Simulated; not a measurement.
**Au⁺ in [Xe] 4f14 5d10: an all-electron calculation**

Wanted: eigenvalues, radial structure and energy terms of the gold ion Au+.

Method: Dirac Kohn-Sham, PBE, spin-unpolarised, spherical densities, point nucleus. Code: a radial shooting solver on a logarithmic mesh, Libxc functionals.

## Step 1: What is computed

- element: gold (Z = 79)
- charge: +1
- electrons: 78
- configuration: [Xe] 4f14 5d10

Outer shells as boxes (Hund's rule):

Au⁺
```
[Xe] core
4f [↑↓][↑↓][↑↓][↑↓][↑↓][↑↓][↑↓]
5d [↑↓][↑↓][↑↓][↑↓][↑↓]
```

## Step 2: Self-consistent calculation

Input:

```text
Z 79
configuration [Xe] 4f14 5d10
relativity Dirac
functional pbe,pbe
spin unpolarised
j_filling energy
nucleus point
c 137.035999084
```

Q: Predict the outcome of this run.

**Answer**, as computed:

```
                        quantity                   value
                    total energy     -19047.7501 hartree
exchange-correlation share of it                  1.92 %
                            −T/E                  1.1493
          highest occupied level       5d5/2, -14.731 eV
    most extended occupied level  5d5/2, <r> = 1.61 bohr
 radius at density 0.001 e/bohr³               3.79 bohr
    maxima of the radial density                       4
         ionisation energy, NIST         20.20 (exp.) eV
```

**Reading.** 5 principal shells are occupied and 4 maxima appear in the radial density; where shells overlap, one shows as a shoulder or not at all. −T/E is 1.149: with relativity the kinetic term as defined here no longer equals −E. Minus the highest eigenvalue, 14.731 eV, is 73 % of the tabulated ionisation energy (20.20 eV); the potential of a semilocal functional falls off too fast, so its top eigenvalue is too shallow. 

**Sources of the measured values.**

From NIST: ionisation energy of Au⁺ 20.203 ± 0.025 eV.

Cost: the run behind this took 0.19 s on one thread (processor not recorded).
